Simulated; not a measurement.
# The iodine atom (doublet): density functionals in def2-TZVPD

Aim: run the iodine atom (doublet) with a set of functionals in one basis and compare levels, spin and time.

Computed with an electronic-structure code, Gaussian basis. Level: def2-TZVPD, all electrons in the functionals, frozen cores in the correlation of double hybrids and RPA.

The runs, in order: SPW92, PBE, BLYP, revPBE, r2SCAN, B97M-V, PBE0, B3LYP, r2SCANh, r2SCAN0, BHLYP, CAM-B3LYP, wB97X-V, wB97M-V, HSE06, B2PLYP, PBE-QIDH, RPA-PBE.

**1. The atom**

A free atom, in its lowest state of this spin that the program finds. No spin-orbit coupling is included. Elements past krypton take def2 core potentials.

1 atom, charge 0, spin multiplicity 2.

No dispersion term is added; B97M-V, wB97X-V, wB97M-V hold VV10 nonlocal correlation. B3LYP takes the VWN-RPA correlation. HSE06 is the plane-wave form.

**2. SPW92 (unrestricted)**

in.yaml

```yaml
crystal:
  periodic: [false, false, false]
  atoms:
    - {symbol: I, position_ang: [0.000000, 0.000000, 0.000000]}
basis:
  gaussian: {orbitals: def2-TZVPD}
magnetization: {spin_polarized: true, initial_magnetization: 1}
hamiltonian: {xc: {name: SPW92}}
```

On the command line:

```sh
> dft run in.yaml --threads 1 --pin off --events-out ev --progress --plain --max-ram 2393MiB
```

Log:

```text
Functional definition: SPW92
  name "SPW92"
  cite "Dirac, Proc. Camb. Phil. Soc. 26, 376 (1930) doi:10.1017/S0305004100016108"
  cite "Slater, Phys. Rev. 81, 385 (1951) doi:10.1103/PhysRev.81.385"
  cite "Perdew & Wang, Phys. Rev. B 45, 13244 (1992) doi:10.1103/PhysRevB.45.13244"
  exchange = slater_x
  correlation = pw_c
366 factors; their error is unknown
mean field evaluation 1: about -8088.4866 eV, gradient 4.8e0 eV
mean field evaluation 2: about -8088.3247 eV, gradient 7.3e0 eV
mean field evaluation 4: about -8088.5033 eV, gradient 4.2e0 eV
mean field evaluation 8: about -8088.5002 eV, gradient 4.2e0 eV
mean field evaluation 16: about -8088.4866 eV, gradient 4.8e0 eV
mean field evaluation 32: about -8088.5880 eV, gradient 2.4e-1 eV
mean field -8088.58469705 eV, -297.2500049771 hartree, gradient 8.2e-6 eV, S^2 0.751090; 2 other end points of the search recorded, 0 dependent functions left out
reference -8088.58472202 eV, -297.2500058944 hartree; 13, 12 occupied and 46, 47 virtual orbitals, 366 factors
Total energy: -8088.58472202 eV, -297.2500058944 hartree
```

It took 1.9 s on 1 thread of Arm Neoverse N1, shared host.

From the report: ⟨S²⟩ of the determinant 0.751 (pure doublet: 0.75).

**3. PBE (unrestricted)**

in.yaml, as its differences from that of step 2:

```diff
@@ -7,2 +7,3 @@
 magnetization: {spin_polarized: true, initial_magnetization: 1}
-hamiltonian: {xc: {name: SPW92}}
+hamiltonian: {xc: {name: PBE}}
+output: {orbitals: {seedname: orbitals}}
```

Same command.

Log:

```text
Functional definition: PBE
  name "PBE"
  cite "Perdew, Burke & Ernzerhof, Phys. Rev. Lett. 77, 3865 (1996) doi:10.1103/PhysRevLett.77.3865"
  parent pbe
  parameter kappa = 0.804
  parameter beta = 0.06672455060314922
  exchange = pbe_x(kappa = kappa, mu = beta*pi^2/3)
  correlation = pbe_c(beta = beta)
366 factors; their error is unknown
mean field evaluation 1: about -8099.7955 eV, gradient 4.3e0 eV
mean field evaluation 2: about -8099.6240 eV, gradient 7.3e0 eV
mean field evaluation 4: about -8099.8862 eV, gradient 1.8e0 eV
mean field evaluation 8: about -8099.8936 eV, gradient 1.6e-1 eV
mean field evaluation 16: about -8099.8936 eV, gradient 1.6e-5 eV
mean field evaluation 32: about -8099.8936 eV, gradient 1.1e-6 eV
mean field -8099.89363915 eV, -297.6656009336 hartree, gradient 1.1e-6 eV, S^2 0.752300; 1 other end points of the search recorded, 0 dependent functions left out
reference -8099.89367251 eV, -297.6656021595 hartree; 13, 12 occupied and 46, 47 virtual orbitals, 366 factors
Total energy: -8099.89367251 eV, -297.6656021595 hartree
```

Run time: 2.6 s. Hardware: 1 thread of Arm Neoverse N1, shared host.

From the report: ⟨S²⟩ of the determinant 0.752 (pure doublet: 0.75).

**4. BLYP (unrestricted)**

in.yaml, as its differences from that of step 3:

```diff
@@ -7,3 +7,2 @@
 magnetization: {spin_polarized: true, initial_magnetization: 1}
-hamiltonian: {xc: {name: PBE}}
-output: {orbitals: {seedname: orbitals}}
+hamiltonian: {xc: {name: BLYP}}
```

The command is unchanged.

Log:

```text
Functional definition: BLYP
  name "BLYP"
  cite "Becke, Phys. Rev. A 38, 3098 (1988) doi:10.1103/PhysRevA.38.3098"
  cite "Lee, Yang & Parr, Phys. Rev. B 37, 785 (1988) doi:10.1103/PhysRevB.37.785"
  parameter beta = 0.0042
  parameter a = 0.04918
  parameter b = 0.132
  parameter c = 0.2533
  parameter d = 0.349
  exchange = b88_x(beta = beta)
  correlation = lyp_c(a = a, b = b, c = c, d = d)
366 factors; their error is unknown
mean field evaluation 1: about -8098.7939 eV, gradient 4.3e0 eV
mean field evaluation 2: about -8098.6270 eV, gradient 7.3e0 eV
mean field evaluation 4: about -8098.8653 eV, gradient 2.5e0 eV
mean field evaluation 8: about -8098.8650 eV, gradient 2.5e0 eV
mean field evaluation 16: about -8098.6758 eV, gradient 6.4e0 eV
mean field -8098.89035352 eV, -297.6287308670 hartree, gradient 9.7e-6 eV, S^2 0.751666; 1 other end points of the search recorded, 0 dependent functions left out
reference -8098.89056977 eV, -297.6287388137 hartree; 13, 12 occupied and 46, 47 virtual orbitals, 366 factors
Total energy: -8098.89056977 eV, -297.6287388137 hartree
```

Wall time 2.9 s (1 thread of Arm Neoverse N1, shared host).

From the report: ⟨S²⟩ of the determinant 0.752 (pure doublet: 0.75).

**5. revPBE (unrestricted)**

in.yaml, as its differences from that of step 4:

```diff
@@ -7,2 +7,2 @@
 magnetization: {spin_polarized: true, initial_magnetization: 1}
-hamiltonian: {xc: {name: BLYP}}
+hamiltonian: {xc: {name: revPBE}}
```

Same command.

Log:

```text
Functional definition: revPBE
  name "revPBE"
  cite "Zhang & Yang, Phys. Rev. Lett. 80, 890 (1998) doi:10.1103/PhysRevLett.80.890"
  cite "Perdew, Burke & Ernzerhof, Phys. Rev. Lett. 77, 3865 (1996) doi:10.1103/PhysRevLett.77.3865"
  parameter kappa = 1.245
  parameter beta = 0.06672455060314922
  exchange = pbe_x(kappa = kappa, mu = beta*pi^2/3)
  correlation = pbe_c(beta = beta)
366 factors; their error is unknown
mean field evaluation 1: about -8101.3508 eV, gradient 4.2e0 eV
mean field evaluation 2: about -8101.1801 eV, gradient 7.2e0 eV
mean field evaluation 4: about -8101.4422 eV, gradient 1.8e0 eV
mean field evaluation 8: about -8101.4502 eV, gradient 1.6e-1 eV
mean field evaluation 16: about -8101.4503 eV, gradient 6.6e-6 eV
mean field -8101.45025710 eV, -297.7228055884 hartree, gradient 3.4e-6 eV, S^2 0.752697; 1 other end points of the search recorded, 0 dependent functions left out
reference -8101.45030398 eV, -297.7228073112 hartree; 13, 12 occupied and 46, 47 virtual orbitals, 366 factors
Total energy: -8101.45030398 eV, -297.7228073112 hartree
```

It took 2.5 s on 1 thread of Arm Neoverse N1, shared host.

From the report: ⟨S²⟩ of the determinant 0.753 (pure doublet: 0.75).

**6. r2SCAN (unrestricted)**

in.yaml, as its differences from that of step 5:

```diff
@@ -7,2 +7,2 @@
 magnetization: {spin_polarized: true, initial_magnetization: 1}
-hamiltonian: {xc: {name: revPBE}}
+hamiltonian: {xc: {name: r2SCAN}}
```

Same command.

Log:

```text
Functional definition: r2SCAN
  name "r2SCAN"
  cite "Furness, Kaplan, Ning, Perdew & Sun, J. Phys. Chem. Lett. 11, 8208 (2020) doi:10.1021/acs.jpclett.0c02405"
  cite "Furness, Kaplan, Ning, Perdew & Sun, J. Phys. Chem. Lett. 11, 9248 (2020) doi:10.1021/acs.jpclett.0c03077"
  parent r2scan
  parameter k0 = 0.174
  parameter k1 = 0.065
  parameter a1 = 4.9479
  exchange = r2scan_x(k0 = k0, k1 = k1, a1 = a1)
  correlation = r2scan_c
366 factors; their error is unknown
mean field evaluation 1: about -8103.3135 eV, gradient 4.4e0 eV
mean field evaluation 2: about -8103.4187 eV, gradient 1.8e0 eV
mean field evaluation 4: about -8103.4304 eV, gradient 9.5e-2 eV
mean field evaluation 8: about -8103.4194 eV, gradient 3.4e-3 eV
mean field evaluation 16: about -8103.4192 eV, gradient 2.7e-1 eV
mean field evaluation 32: about -8103.4289 eV, gradient 5.7e-4 eV
mean field -8103.41942848 eV, -297.7951713017 hartree, gradient 2.0e-5 eV, S^2 0.754506; 4 other end points of the search recorded, 0 dependent functions left out
reference -8103.41943897 eV, -297.7951716871 hartree; 13, 12 occupied and 46, 47 virtual orbitals, 366 factors
Total energy: -8103.41943897 eV, -297.7951716871 hartree
```

It took 9.5 s on 1 thread of Arm Neoverse N1, shared host.

From the report: ⟨S²⟩ of the determinant 0.755 (pure doublet: 0.75).

**7. B97M-V (unrestricted)**

in.yaml, as its differences from that of step 6:

```diff
@@ -7,2 +7,2 @@
 magnetization: {spin_polarized: true, initial_magnetization: 1}
-hamiltonian: {xc: {name: r2SCAN}}
+hamiltonian: {xc: {name: B97M-V}}
```

Same command.

Log, cut to the lines that bear on the results:

```text
Functional definition: B97M-V
  name "B97M-V"
  cite "Mardirossian & Head-Gordon, J. Chem. Phys. 142, 074111 (2015) doi:10.1063/1.4907719"
  cite "Becke, J. Chem. Phys. 107, 8554 (1997) doi:10.1063/1.475007"
  cite "Vydrov & Van Voorhis, J. Chem. Phys. 133, 244103 (2010) doi:10.1063/1.3521275"
  # Of w^i u^j: cxij and so on, Table III.
[...]
  gx(w, u) = cx00 + cx01*u + cx02*u^2 + (cx10 + cx11*u)*w
  gss(w, u) = css00 + css02*u^2 + css10*w + (css32*w^3 + css42*w^4)*u^2
  gos(w, u) = cos00 + cos01*u + cos03*u^3 + cos10*w + cos32*w^3*u^2
[...]
      + integral(e_c_pw_mod_opposite_spin*gos(b97_w_opposite, b97_u_opposite)) + vv10(b, c)
366 factors; their error is unknown
[...]
mean field -8099.87907685 eV, -297.6650657790 hartree, gradient 2.4e-5 eV, S^2 0.754441; 2 other end points of the search recorded, 0 dependent functions left out
reference -8099.87912895 eV, -297.6650676938 hartree; 13, 12 occupied and 46, 47 virtual orbitals, 366 factors
Total energy: -8099.87912895 eV, -297.6650676938 hartree
```

Wall time 13 s (1 thread of Arm Neoverse N1, shared host).

From the report: ⟨S²⟩ of the determinant 0.754 (pure doublet: 0.75).

**8. PBE0 (unrestricted)**

in.yaml, as its differences from that of step 7:

```diff
@@ -7,2 +7,3 @@
 magnetization: {spin_polarized: true, initial_magnetization: 1}
-hamiltonian: {xc: {name: B97M-V}}
+hamiltonian: {xc: {name: PBE0}}
+output: {orbitals: {seedname: orbitals}}
```

Same command.

Log:

```text
Functional definition: PBE0
  name "PBE0"
  cite "Adamo & Barone, J. Chem. Phys. 110, 6158 (1999) doi:10.1063/1.478522"
  cite "Perdew, Burke & Ernzerhof, Phys. Rev. Lett. 77, 3865 (1996) doi:10.1103/PhysRevLett.77.3865"
  parent pbe
  parameter a = 0.25
  parameter kappa = 0.804
  parameter beta = 0.06672455060314922
  exchange = (1 - a)*pbe_x(kappa = kappa, mu = beta*pi^2/3) + a*exact_x
  correlation = pbe_c(beta = beta)
400 factors; their error is unknown
mean field evaluation 1: about -8100.3014 eV, gradient 4.0e0 eV
mean field evaluation 2: about -8100.3886 eV, gradient 9.7e-1 eV
mean field evaluation 4: about -8100.3929 eV, gradient 1.2e-1 eV
mean field evaluation 8: about -8100.6446 eV, gradient 2.3e-3 eV
mean field -8100.64460027 eV, -297.6931982459 hartree, gradient 2.9e-5 eV, S^2 0.753389; 0 other end points of the search recorded, 0 dependent functions left out
reference -8100.64462217 eV, -297.6931990506 hartree; 13, 12 occupied and 46, 47 virtual orbitals, 400 factors
Total energy: -8100.64462217 eV, -297.6931990506 hartree
```

Run time: 1.5 s. Hardware: 1 thread of Arm Neoverse N1, shared host.

From the report: ⟨S²⟩ of the determinant 0.753 (pure doublet: 0.75).

**9. B3LYP (unrestricted)**

in.yaml, as its differences from that of step 8:

```diff
@@ -7,3 +7,2 @@
 magnetization: {spin_polarized: true, initial_magnetization: 1}
-hamiltonian: {xc: {name: PBE0}}
-output: {orbitals: {seedname: orbitals}}
+hamiltonian: {xc: {name: B3LYP}}
```

Launched as before.

Log, cut to the lines that bear on the results:

```text
Functional definition: B3LYP
  name "B3LYP"
  cite "Stephens, Devlin, Chabalowski & Frisch, J. Phys. Chem. 98, 11623 (1994) doi:10.1021/j100096a001"
  cite "Becke, Phys. Rev. A 38, 3098 (1988) doi:10.1103/PhysRevA.38.3098"
  cite "Lee, Yang & Parr, Phys. Rev. B 37, 785 (1988) doi:10.1103/PhysRevB.37.785"
  cite "Vosko, Wilk & Nusair, Can. J. Phys. 58, 1200 (1980) doi:10.1139/p80-159"
[...]
395 factors; their error is unknown
[...]
mean field -8102.96497903 eV, -297.7784705924 hartree, gradient 5.8e-6 eV, S^2 0.752313; 1 other end points of the search recorded, 0 dependent functions left out
reference -8102.96513409 eV, -297.7784762908 hartree; 13, 12 occupied and 46, 47 virtual orbitals, 395 factors
Total energy: -8102.96513409 eV, -297.7784762908 hartree
```

It took 3.1 s on 1 thread of Arm Neoverse N1, shared host.

From the report: ⟨S²⟩ of the determinant 0.752 (pure doublet: 0.75).

**10. r2SCANh (unrestricted)**

in.yaml, as its differences from that of step 9:

```diff
@@ -7,2 +7,2 @@
 magnetization: {spin_polarized: true, initial_magnetization: 1}
-hamiltonian: {xc: {name: B3LYP}}
+hamiltonian: {xc: {name: r2SCANh}}
```

The command is unchanged.

Log, cut to the lines that bear on the results:

```text
Functional definition: r2SCANh
  name "r2SCANh"
  cite "Bursch, Neugebauer, Ehlert & Grimme, J. Chem. Phys. 156, 134105 (2022) doi:10.1063/5.0086040"
  cite "Furness, Kaplan, Ning, Perdew & Sun, J. Phys. Chem. Lett. 11, 8208 (2020) doi:10.1021/acs.jpclett.0c02405"
  cite "Furness, Kaplan, Ning, Perdew & Sun, J. Phys. Chem. Lett. 11, 9248 (2020) doi:10.1021/acs.jpclett.0c03077"
  parent r2scan
[...]
369 factors; their error is unknown
[...]
mean field -8103.16705713 eV, -297.7858968255 hartree, gradient 1.0e-5 eV, S^2 0.754757; 1 other end points of the search recorded, 0 dependent functions left out
reference -8103.16706651 eV, -297.7858971702 hartree; 13, 12 occupied and 46, 47 virtual orbitals, 369 factors
Total energy: -8103.16706651 eV, -297.7858971702 hartree
```

It took 6.5 s on 1 thread of Arm Neoverse N1, shared host.

From the report: ⟨S²⟩ of the determinant 0.755 (pure doublet: 0.75).

(Continued in part 2 of 2.)
